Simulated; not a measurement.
# Excited configurations of Kr³⁺

Aim: excitation energies and quantum defects of the outer electron of Kr³⁺, by total-energy differences.

The numbers are computed with a radial shooting solver on a logarithmic mesh, Libxc functionals (scalar-relativistic Kohn-Sham, BLYP, spin-unpolarised, spherical densities, point nucleus), except any that are marked as measured or tabulated.

## (1) Starting point

- element: krypton (Z = 36)
- charge: +3
- electrons: 33
- configuration: [Ar] 3d10 4s2 4p3

Outer shells as boxes (Hund's rule):

Kr³⁺
```
[Ar] core
3d [↑↓][↑↓][↑↓][↑↓][↑↓]
4s [↑↓]
4p [↑ ][↑ ][↑ ]
```

## (2) Ground configuration: [Ar] 3d10 4s2 4p3

Settings of this run:

```text
Z 36
configuration [Ar] 3d10 4s2 4p3
relativity scalar-relativistic
functional b88,lyp
spin unpolarised
nucleus point
c 137.035999084
```

## (3) The ion: [Ar] 3d10 4s2 4p2

Settings of this run:

```text
Z 36
configuration [Ar] 3d10 4s2 4p2
relativity scalar-relativistic
functional b88,lyp
spin unpolarised
nucleus point
c 137.035999084
```

## (4) Outer electron in 4d: [Ar] 3d10 4s2 4p2 4d1

Settings of this run:

```text
Z 36
configuration [Ar] 3d10 4s2 4p2 4d1
relativity scalar-relativistic
functional b88,lyp
spin unpolarised
nucleus point
c 137.035999084
```

## (5) Outer electron in 4f: [Ar] 3d10 4s2 4p2 4f1

Settings of this run:

```text
Z 36
configuration [Ar] 3d10 4s2 4p2 4f1
relativity scalar-relativistic
functional b88,lyp
spin unpolarised
nucleus point
c 137.035999084
```

## (6) Outer electron in 5s: [Ar] 3d10 4s2 4p2 5s1

Settings of this run:

```text
Z 36
configuration [Ar] 3d10 4s2 4p2 5s1
relativity scalar-relativistic
functional b88,lyp
spin unpolarised
nucleus point
c 137.035999084
```

## (7) Outer electron in 5f: [Ar] 3d10 4s2 4p2 5f1

Settings of this run:

```text
Z 36
configuration [Ar] 3d10 4s2 4p2 5f1
relativity scalar-relativistic
functional b88,lyp
spin unpolarised
nucleus point
c 137.035999084
```

## (8) Outer electron in 6p: [Ar] 3d10 4s2 4p2 6p1

Settings of this run:

```text
Z 36
configuration [Ar] 3d10 4s2 4p2 6p1
relativity scalar-relativistic
functional b88,lyp
spin unpolarised
nucleus point
c 137.035999084
```

## (9) Outer electron in 6d: [Ar] 3d10 4s2 4p2 6d1

Settings of this run:

```text
Z 36
configuration [Ar] 3d10 4s2 4p2 6d1
relativity scalar-relativistic
functional b88,lyp
spin unpolarised
nucleus point
c 137.035999084
```

**Question.** What will these runs give? Wanted: for each run, outer orbital; excitation; binding; n*; quantum defect; <r>.

**Answer**, as computed:

| outer orbital | excitation (eV) | binding (eV) | n* | quantum defect | <r> (bohr) |
| --- | --- | --- | --- | --- | --- |
| 4d | 21.304 | 28.412 | 2.768 | 1.232 | 2.290 |
| 4f | 34.946 | 14.769 | 3.839 | 0.161 | 3.892 |
| 5s | 23.786 | 25.929 | 2.898 | 2.102 | 3.259 |
| 5f | 39.895 | 9.820 | 4.708 | 0.292 | 6.927 |
| 6p | 37.090 | 12.625 | 4.152 | 1.848 | 6.435 |
| 6d | 40.079 | 9.637 | 4.753 | 1.247 | 7.957 |

Binding is E(ion) − E, and n* = 4/√(2·binding) in atomic units. The Δ-SCF energy to the ion that was run is 49.715 eV (NIST's first ionisation energy, to the ion's ground state: 50.9 eV, measured). Mean quantum defects: d 1.24, f 0.23, s 2.10, p 1.85. They fall with l, since high-l orbitals stay out of the core. Self-interaction in the functional shifts them, so they are the method's values and not measured ones. Spin polarisation and multiplet splitting are left out, so open shells lie too high by an amount that depends on their filling.

**Sources of the measured values.**

From NIST: ionisation energy of Kr³⁺ 50.85 ± 0.11 eV.

Time and hardware: 8 timed runs behind this took 0.1 to 0.2 s of wall time each (median 0.12 s), on one thread (processor not recorded).
